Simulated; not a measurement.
**BIr: band structure with PBEsol**

Crystal: BIr.

```xyz
2
Lattice="3.0421 0.0000 0.0000 -1.5211 2.6345 0.0000 0.0000 0.0000 2.7030" Properties=species:S:1:pos:R:3 pbc="T T T"
Ir    1.5211    0.8782    0.0000
B     0.0000    0.0000    1.3515
```

The cell comes from a database or a generator and needn't be the stable form of this composition.

```json
{"Program": "unnamed code", "Task": "band structure", "Functional": "PBEsol", "Potentials or basis": "built-in PAW", "Cutoff": "420 eV (not typed: the program's choice for these potentials)", "k mesh": "10 × 10 × 10", "Occupations": "fermi-dirac, width 0.05 eV", "Spin": "no spin polarisation", "Path": "[[\"G\", \"M\", \"K\", \"G\", \"A\", \"L\", \"H\", \"A\"], [\"L\", \"M\"], [\"K\", \"H\"]]", "Points for each segment of the path": "14"}
```

The pressure is -5.5 GPa and the band gap on the k mesh is none (metal or under the smearing width).

Stress tensor (GPa, compression positive):
```
-5.92  0.00  0.00
 0.00 -5.92  0.00
 0.00  0.00 -4.54
```

Levels at the corners of the path, in eV from the Fermi level:
| point | band 6 | band 7 | band 8 | band 9 | band 10 | band 11 | band 12 | band 13 | band 14 | band 15 |
| --- | --- | --- | --- | --- | --- | --- | --- | --- | --- | --- |
| Γ | -6.39 | -5.05 | -5.05 | -1.04 | -1.04 | 2.70 | 5.71 | 5.71 | 8.07 | 13.87 |
| M | -7.49 | -5.41 | -3.78 | -1.59 | -1.43 | 0.36 | 1.03 | 7.15 | 11.37 | 12.05 |
| K | -8.00 | -5.46 | -3.57 | -2.16 | -1.51 | -1.04 | 0.90 | 8.21 | 13.41 | 14.12 |
| Γ | -6.39 | -5.05 | -5.05 | -1.04 | -1.04 | 2.70 | 5.71 | 5.71 | 8.07 | 13.87 |
| A | -7.74 | -4.47 | -4.47 | -3.38 | -3.38 | 1.71 | 4.63 | 4.63 | 9.68 | 13.16 |
| L | -7.03 | -5.87 | -3.34 | -0.99 | -0.60 | 0.47 | 5.94 | 5.97 | 8.19 | 10.04 |
| H | -7.85 | -6.19 | -2.96 | -1.50 | -0.10 | 3.66 | 4.98 | 6.05 | 6.60 | 7.49 |
| A | -7.74 | -4.47 | -4.47 | -3.38 | -3.38 | 1.71 | 4.63 | 4.63 | 9.68 | 13.16 |
| L | -7.03 | -5.87 | -3.34 | -0.99 | -0.60 | 0.47 | 5.94 | 5.97 | 8.19 | 10.04 |
| M | -7.49 | -5.41 | -3.78 | -1.59 | -1.43 | 0.36 | 1.03 | 7.15 | 11.37 | 12.05 |
| K | -8.00 | -5.46 | -3.57 | -2.16 | -1.51 | -1.04 | 0.90 | 8.21 | 13.41 | 14.12 |
| H | -7.85 | -6.19 | -2.96 | -1.50 | -0.10 | 3.66 | 4.98 | 6.05 | 6.60 | 7.49 |

Wall time 2.5 s on 2 threads of Intel(R) Xeon(R) Platinum 8375C CPU @ 2.90GHz (Ice Lake) (shared host), peak memory 0.37 GiB.

Caveat: spin-orbit coupling is left out, which moves the levels of the heavy elements; the PAW data sets come from PBE, with cores solved anew for the run's functional, which leaves a small shift of forces and pressure.
